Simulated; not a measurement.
# N: what changed settings do

The task: vary one input for N at random, run each variation, and where one fails, undo its changes one group at a time.

Computed with an electronic-structure code (DFT PBE, scalar-relativistic, plane waves, PAW for the reference; the trials change it, as their inputs show, unless a step's input says otherwise).

13 further runs of the same task are left out: 4 that didn't finish, 9 set aside as unsound or not needed.

### 1 The structure to begin with

It takes space group P6_3/mmc (No. 194, hexagonal). Conventional cell: a = 2.519 Å, b = 2.519 Å, c = 2.446 Å, α = 90.00°, β = 90.00°, γ = 120.00°. N (site symmetry -6m2) has 6 N at 1.90 Å as nearest neighbours.

Coordinates:

```xyz
2
Lattice="2.5195 0.0000 0.0000 -1.2597 2.1819 0.0000 0.0000 0.0000 2.4460" Properties=species:S:1:pos:R:3 pbc="T T T"
N     1.2597    0.7273    0.6115
N     0.0000    1.4546    1.8345
```

The structure comes from the Materials Project (structure only); it is used as listed.

### 2 The reference input

File input.yaml:

```yaml
crystal:
  lattice:
    - [2.5194737886, 0.0, 0.0]
    - [-1.2597368943, 2.1819283051, 0.0]
    - [0.0, 0.0, 2.446002]
  atoms:
    - { symbol: "N", position: [0.66666667, 0.33333333, 0.25] }
    - { symbol: "N", position: [0.33333333, 0.66666667, 0.75] }
basis:
  ecutwfc: 420
kpoints:
  mp_grid: { grid: [12, 12, 10] }
hamiltonian:
  xc: pbe
scf:
  occupations: { method: gaussian, width: 0.1 }
output:
  forces: true
  stress: true
  eigenvalues: true
```

Its results, from an earlier run: -380.3184 eV/atom at zero smearing, pressure 10.12 GPa, largest force 0.000 eV/Å, no gap on the mesh, in 6 SCF cycles and 2.2 s.

Settings here are deliberately varied, not converged. Energies are extrapolated to zero smearing. Many trials also carry a cap on SCF cycles, which stays when other changes are undone.

### 3 Trial 1

input.yaml: that of step 2 with these lines changed.

```diff
@@ -6,6 +6,6 @@
   atoms:
-    - { symbol: "N", position: [0.66666667, 0.33333333, 0.25] }
-    - { symbol: "N", position: [0.33333333, 0.66666667, 0.75] }
+    - { symbol: "N", position: [0.6666666667, 0.3333333333, 0.25] }
+    - { symbol: "N", position: [0.3333333333, 0.6666666667, 0.75] }
 basis:
-  ecutwfc: 420
+  ecutwfc: 150
 kpoints:
```

On the command line:

```console
$ dft run input.yaml --threads 1 --pin off --max-ram 1331MiB --backend cpu --events-out ev --progress --plain --runs-dir out
```

Log (excerpt; [...] marks lines left out):

```text
Warning: basis.ecutwfc = 150 eV is below the records' recommended 420 eV, and the density's cutoff is lower with it unless basis.ecutrho_ratio is high enough to keep the records' density cutoff: compare with a run at a higher cutoff
Warning: RAYON_NUM_THREADS=1 ignored (pool sized by the plan → 1); use --threads N
[...]
Pseudopotentials: kind: paw
Pseudopotential: N, paw, valence charge 5, recommended cutoff 420 eV (normal), N.paw
Functional definition: PBE
[...]
Crystal: 2 atoms, lattice volume = 13.446 Å³
Basis set: ecut = 150 eV, 59 PW (Γ), exchange–correlation on 24×24×20 points (8 copies of the dense FFT grid, shifted against one another)
Bands: 9, of which v1, the nominal top of the filled ones, is band 5 counted from 1 (4 counted from 0)
Symmetry: 24 space group operations
Space group: P63/mmc (ITA 194), of the structure as read, at distance tolerance 2.4e-5 Å
k-points: 114 of 1440
[...]
SCF iter   1: F=—  HF=-747.809928 eV  |F-HF|=—  |Δ(HF+E_count)|=         —  Δρ=1.78e-1  dr2=1.79e0  ethr=1.77e-3  ⟨swp⟩=3.5  Hψ=5517  notcnv=0
[...]
SCF iter   6: F=-746.903768 eV  HF=-746.903768 eV  |F-HF|=6.23e-11  |Δ(HF+E_count)|=   7.68e-8  Δρ=1.67e-6  dr2=1.80e-10  ethr=6.89e-10  ⟨swp⟩=1.5  Hψ=3126  notcnv=0
[...]
SCF converged after 6 iterations
Free energy (F): -746.903768 eV
[...]
E sigma→0 (E₀):  -746.902468 eV
Entropy (-TS):   -0.002600 eV (-1.300 meV/atom)
Fermi energy:    12.011879 eV
[...]
--- Forces (eV/Å), atoms counted from 1 ---
  atom   1  N     -0.00000000    -0.00000000     0.00000000
  atom   2  N      0.00000000     0.00000000     0.00000000
[...]
--- Stress (GPa, compression-positive) ---
       88.606496      -0.000000       0.000000
       -0.000000      88.606496       0.000000
        0.000000       0.000000     113.940420
  P = ⅓ Tr σ = 97.0511 GPa (970.511 kbar)
--- Band table (eV; the first three rows and the last of 114) ---
  k-point 0: bands = ["-12.6323", "2.8477", "5.5132", "8.9051", "8.9051", "17.2004", "17.2004", "20.5070", "25.3246"]
[...]
```

It took 1.9 s on 1 thread of an x86-64 CPU, shared host; peak memory 0.26 GiB.

The run converges in 6 SCF iterations on 114 irreducible k-points: energy 6.87 eV per atom above the reference, pressure 97.05 GPa, no gap on the mesh. It warns that the cutoff lies under the recommended one.

### 4 Trial 2

File input.yaml:

```yaml
crystal:
  lattice:
    - [2.5194737886, 0.0, 0.0]
    - [-1.2597368943, 2.1819283051, 0.0]
    - [0.0, 0.0, 2.446002]
  atoms:
    - { symbol: "N", position: [0.6666666667, 0.3333333333, 0.25] }
    - { symbol: "N", position: [0.3333333333, 0.6666666667, 0.75] }
basis:
  ecutwfc: 430
kpoints:
  mp_grid: { grid: [3, 3, 2] }
hamiltonian:
  xc: pbe
scf:
  occupations: { method: gaussian, width: "0.01 Ry" }
output:
  forces: true
  stress: true
  eigenvalues: true
```

On the command line:

```console
$ dft run input.yaml --threads 1 --pin off --max-ram 1331MiB --backend cpu --events-out ev --progress --plain --runs-dir out
```

Log (excerpt; [...] marks lines left out):

```text
[...]
SCF converged after 6 iterations
Free energy (F): -759.900848 eV
[...]
E sigma→0 (E₀):  -759.890993 eV
Entropy (-TS):   -0.019709 eV (-9.854 meV/atom)
Fermi energy:    9.951556 eV
[...]
--- Forces (eV/Å), atoms counted from 1 ---
  atom   1  N      0.00000000    -0.00000000     0.00000000
  atom   2  N      0.00000000     0.00000000     0.00000000
[...]
--- Stress (GPa, compression-positive) ---
       27.326125       0.000000       0.000000
        0.000000      27.326125       0.000000
        0.000000       0.000000      -1.544308
  P = ⅓ Tr σ = 17.7026 GPa (177.026 kbar)
--- Band table (eV; the first three rows and the last of 6) ---
  k-point 0: bands = ["-11.8221", "4.5134", "5.4000", "7.9157", "7.9157", "13.1287", "13.1287", "16.3374", "24.8139"]
[...]
```

Run time: 0.76 s. Hardware: 1 thread of an x86-64 CPU, shared host; peak memory 0.25 GiB.

The run converges in 6 SCF iterations on 6 irreducible k-points: energy 373 meV per atom above the reference, pressure 17.70 GPa, no gap on the mesh.

### 5 Trial 3

File input.yaml:

```yaml
crystal:
  lattice:
    - [2.5194737886, 0.0, 0.0]
    - [-1.2597368943, 2.1819283051, 0.0]
    - [0.0, 0.0, 2.446002]
  atoms:
    - { symbol: "N", position: [0.6666666667, 0.3333333333, 0.25] }
    - { symbol: "N", position: [0.3333333333, 0.6666666667, 0.75] }
basis:
  ecutrho_ratio: 6
kpoints:
  mp_grid: { grid: [2, 6, 5] }
hamiltonian:
  xc: pbe
  hubbard: { sites: [{ species: "N", l: p, u_eff: 1.2 }] }
scf:
  occupations: { method: gaussian, width: 0.1 }
  mixing: { ndim: 2, preconditioner: none }
  initial_density: { chi_scale: 0, normalization: atom }
  max_iter: 95
output:
  forces: true
  stress: true
  eigenvalues: true
```

On the command line:

```console
$ dft run input.yaml --threads 1 --pin off --max-ram 1331MiB --backend cpu --events-out ev --progress --plain --runs-dir out
```

Log (excerpt; [...] marks lines left out):

```text
Warning: crystal.symmetry: narrowed to the stabiliser of the k-point mesh — unitary ops 24 → 8; excluded 16 operations that carry a point of the 2×6×5 mesh (shift [0, 0, 0]) off the mesh (the run samples exactly the mesh kpoints.mp_grid names, as under crystal.symmetry.detect: false, and [...]
Warning: RAYON_NUM_THREADS=1 ignored (pool sized by the plan → 1); use --threads N
N: projections on atomic orbitals take those of the free atom [He] 2s2 2p3, of charge +0.00 (hamiltonian.pseudopotentials.projection_atoms); the dataset's partial waves leave at most 9.3e-9 of an orbital's norm unspanned inside its sphere
[...]
Pseudopotentials: kind: paw
Pseudopotential: N, paw, valence charge 5, recommended cutoff 420 eV (normal), N.paw
Functional definition: PBE
[...]
Crystal: 2 atoms, lattice volume = 13.446 Å³
Basis set: ecut = 420 eV, 255 PW (Γ), exchange–correlation on 48×48×48 points (8 copies of the dense FFT grid, shifted against one another)
Bands: 9, of which v1, the nominal top of the filled ones, is band 5 counted from 1 (4 counted from 0)
Symmetry: 8 space group operations
k-points: 18 of 60
[...]
SCF iter   1: F=—  HF=-758.504847 eV  |F-HF|=—  |Δ(HF+E_count)|=         —  Δρ=3.77e-2  dr2=8.48e-2  ethr=8.46e-4  ⟨swp⟩=1.0  Hψ=1291  notcnv=0
[...]
SCF iter   6: F=-758.526410 eV  HF=-758.526410 eV  |F-HF|=2.21e-8  |Δ(HF+E_count)|=   1.46e-7  Δρ=1.85e-5  dr2=1.24e-8  ethr=1.00e-9  ⟨swp⟩=4.9  Hψ=648  notcnv=0
[...]
SCF converged after 6 iterations
Free energy (F): -758.526410 eV
[...]
E sigma→0 (E₀):  -758.523429 eV
Entropy (-TS):   -0.005963 eV (-2.981 meV/atom)
Fermi energy:    9.966203 eV
[...]
--- Forces (eV/Å), atoms counted from 1 ---
  atom   1  N      0.00000000    -0.82309833     0.00000000
  atom   2  N      0.00000000     0.82309833     0.00000000
[...]
--- Stress (GPa, compression-positive) ---
       25.174332       0.000000       0.000000
        0.000000       5.055995       0.000000
        0.000000       0.000000      13.892848
  P = ⅓ Tr σ = 14.7077 GPa (147.077 kbar)
--- Band table (eV; the first three rows and the last of 18) ---
  k-point 0: bands = ["-11.7944", "4.5324", "5.4853", "7.8581", "7.8796", "13.0607", "13.0626", "16.4384", "24.8708"]
[...]
Occupation matrices written to <dir>
```

It took 1.5 s on 1 thread of an x86-64 CPU, shared host; peak memory 0.25 GiB.

The run converges in 6 SCF iterations on 18 irreducible k-points: pressure 14.71 GPa, largest force 0.823 eV/Å, no gap on the mesh. It warns that the count of filled bands differs between k-points; that the mesh lowers the symmetry. Under a U the state reached may not be the lowest.

### 6 Trial 4

File input.yaml:

```yaml
crystal:
  lattice:
    - [2.5194737886, 0.0, 0.0]
    - [-1.2597368943, 2.1819283051, 0.0]
    - [0.0, 0.0, 2.446002]
  atoms:
    - { symbol: "N", position: [0.6666666667, 0.3333333333, 0.25] }
    - { symbol: "N", position: [0.3333333333, 0.6666666667, 0.75] }
basis:
  ecutwfc: 290
kpoints:
  mp_grid: { grid: [12, 12, 10] }
hamiltonian:
  xc: pbe
scf:
  occupations: { method: gaussian, width: 0.1 }
  n_extra_bands: 0
  max_iter: 65
output:
  forces: true
  stress: true
  eigenvalues: true
magnetization:
  spin_polarized: true
```

On the command line:

```console
$ dft run input.yaml --threads 1 --pin off --max-ram 1331MiB --backend cpu --events-out ev --progress --plain --runs-dir out
```

Log:

```text
Error: inconsistent input (scf.n_extra_bands, scf.occupations.method): n_bands = 5 leaves no empty band above the 5 bands per channel that the deck's 10 electrons occupy, and the occupations search for the Fermi level (a smearing at a finite width, or tetrahedra): a level found among occupied bands alone can fill a metal as an insulator; raise scf.n_extra_bands until at least 6 bands are solved (omitted, it auto-derives to 9) (see scf.n_extra_bands in the input reference)
```

Wall time 0.14 s (1 thread, shared host); peak memory 0.07 GiB.

The program refuses the input.

### 7 Trial 4, with the band count set back

input.yaml: that of step 6 with these lines changed.

```diff
@@ -16,3 +16,2 @@
   occupations: { method: gaussian, width: 0.1 }
-  n_extra_bands: 0
   max_iter: 65
```

On the command line:

```console
$ dft run input.yaml --threads 1 --pin off --max-ram 1331MiB --backend cpu --events-out ev --progress --plain --runs-dir out
```

Log (excerpt; [...] marks lines left out):

```text
Warning: basis.ecutwfc = 290 eV is below the records' recommended 420 eV, and the density's cutoff is lower with it unless basis.ecutrho_ratio is high enough to keep the records' density cutoff: compare with a run at a higher cutoff
Warning: RAYON_NUM_THREADS=1 ignored (pool sized by the plan → 1); use --threads N
[...]
Pseudopotentials: kind: paw
Pseudopotential: N, paw, valence charge 5, recommended cutoff 420 eV (normal), N.paw
Functional definition: PBE
[...]
Crystal: 2 atoms, lattice volume = 13.446 Å³
Basis set: ecut = 290 eV, 151 PW (Γ), exchange–correlation on 30×30×30 points (8 copies of the dense FFT grid, shifted against one another)
Bands: 9, of which v1, the nominal top of the filled ones, is band 5 counted from 1 (4 counted from 0)
Symmetry: 24 space group operations
Space group: P63/mmc (ITA 194), of the structure as read, at distance tolerance 2.4e-5 Å
k-points: 114 of 1440
[...]
SCF converged after 7 iterations
Magnetization: 0.0000 μB (5.0000 up, 5.0000 down)
Absolute magnetization: 0.0000 μB (∫|ρ↑−ρ↓|)
Spin contamination: 0.0000 ħ² per cell (⟨S²⟩ above its minimum at these occupations)
Per-site moments (μB) at R_I (Å): [(0.0, 0.7839288204028254), (0.0, 0.7839288204028254)]
Free energy (F): -759.926424 eV
[...]
E sigma→0 (E₀):  -759.925599 eV
Entropy (-TS):   -0.001651 eV (-0.826 meV/atom)
Fermi energy:    10.227568 eV
[...]
--- Forces (eV/Å), atoms counted from 1 ---
  atom   1  N     -0.00000000     0.00000000     0.00000000
  atom   2  N      0.00000000     0.00000000     0.00000000
[...]
--- Stress (GPa, compression-positive) ---
       16.463446      -0.000000       0.000000
       -0.000000      16.463446       0.000000
        0.000000       0.000000       3.734998
  P = ⅓ Tr σ = 12.2206 GPa (122.206 kbar)
--- Band table (eV; the first three rows and the last of 228) ---
  k-point 0 ↑: bands = ["-11.8728", "4.3572", "5.5275", "7.9833", "7.9833", "13.0164", "13.0164", "16.3376", "24.8810"]
[...]
```

Run time: 3 s. Hardware: 1 thread of an x86-64 CPU, shared host; peak memory 0.26 GiB.

The run converges in 7 SCF iterations on 114 irreducible k-points: energy 356 meV per atom above the reference, pressure 12.22 GPa, no gap on the mesh, cell moment 0.00 μB. It warns that the cutoff lies under the recommended one; that no starting moments were given; that the state wasn't tested for a lower one.

### 8 Trial 5

input.yaml: that of step 2 with these lines changed.

```diff
@@ -6,4 +6,5 @@
   atoms:
-    - { symbol: "N", position: [0.66666667, 0.33333333, 0.25] }
-    - { symbol: "N", position: [0.33333333, 0.66666667, 0.75] }
+    - { symbol: "N", position: [0.6666666667, 0.3333333333, 0.25] }
+    - { symbol: "N", position: [0.3333333333, 0.6666666667, 0.75] }
+total_charge: -0.5
 basis:
```

On the command line:

```console
$ dft run input.yaml --threads 1 --pin off --max-ram 1331MiB --backend cpu --events-out ev --progress --plain --runs-dir out
```

Log (excerpt; [...] marks lines left out):

```text
Warning: RAYON_NUM_THREADS=1 ignored (pool sized by the plan → 1); use --threads N
[...]
Pseudopotentials: kind: paw
Pseudopotential: N, paw, valence charge 5, recommended cutoff 420 eV (normal), N.paw
Functional definition: PBE
[...]
Crystal: 2 atoms, lattice volume = 13.446 Å³
Basis set: ecut = 420 eV, 255 PW (Γ), exchange–correlation on 36×36×36 points (8 copies of the dense FFT grid, shifted against one another)
Bands: 10, of which v1, the nominal top of the filled ones, is band 5 counted from 1 (4 counted from 0)
Symmetry: 24 space group operations
Space group: P63/mmc (ITA 194), of the structure as read, at distance tolerance 2.4e-5 Å
k-points: 114 of 1440
[...]
SCF iter   1: F=—  HF=-755.250120 eV  |F-HF|=—  |Δ(HF+E_count)|=         —  Δρ=2.19e-2  dr2=3.33e-2  ethr=1.77e-3  ⟨swp⟩=4.6  Hψ=6363  notcnv=0
[...]
SCF iter   6: F=-755.251906 eV  HF=-755.251906 eV  |F-HF|=2.38e-11  |Δ(HF+E_count)|=  2.24e-10  Δρ=8.55e-7  dr2=4.66e-11  ethr=3.95e-11  ⟨swp⟩=3.0  Hψ=4113  notcnv=0
[...]
SCF converged after 6 iterations
Free energy (F): -755.251906 eV
[...]
E sigma→0 (E₀):  -755.250255 eV
Entropy (-TS):   -0.003302 eV (-1.651 meV/atom)
Fermi energy:    11.259564 eV
[...]
--- Forces (eV/Å), atoms counted from 1 ---
  atom   1  N     -0.00000000    -0.00000000     0.00000000
  atom   2  N      0.00000000     0.00000000     0.00000000
[...]
--- Stress (GPa, compression-positive) ---
       24.276793      -0.000000       0.000000
       -0.000000      24.276793       0.000000
        0.000000       0.000000      32.187791
  P = ⅓ Tr σ = 26.9138 GPa (269.138 kbar)
--- Band table (eV; the first three rows and the last of 114) ---
  k-point 0: bands = ["-11.8079", "4.8036", "5.6379", "8.1393", "8.1393", "13.3516", "13.3516", "16.8305", "24.5419", "27.8502"]
[...]
```

Wall time 2.7 s (1 thread of an x86-64 CPU, shared host); peak memory 0.28 GiB.

The run converges in 6 SCF iterations on 114 irreducible k-points: pressure 26.91 GPa (with the neutralising background of the charged cell), no gap on the mesh.

(Part 1 of 2 ends here.)
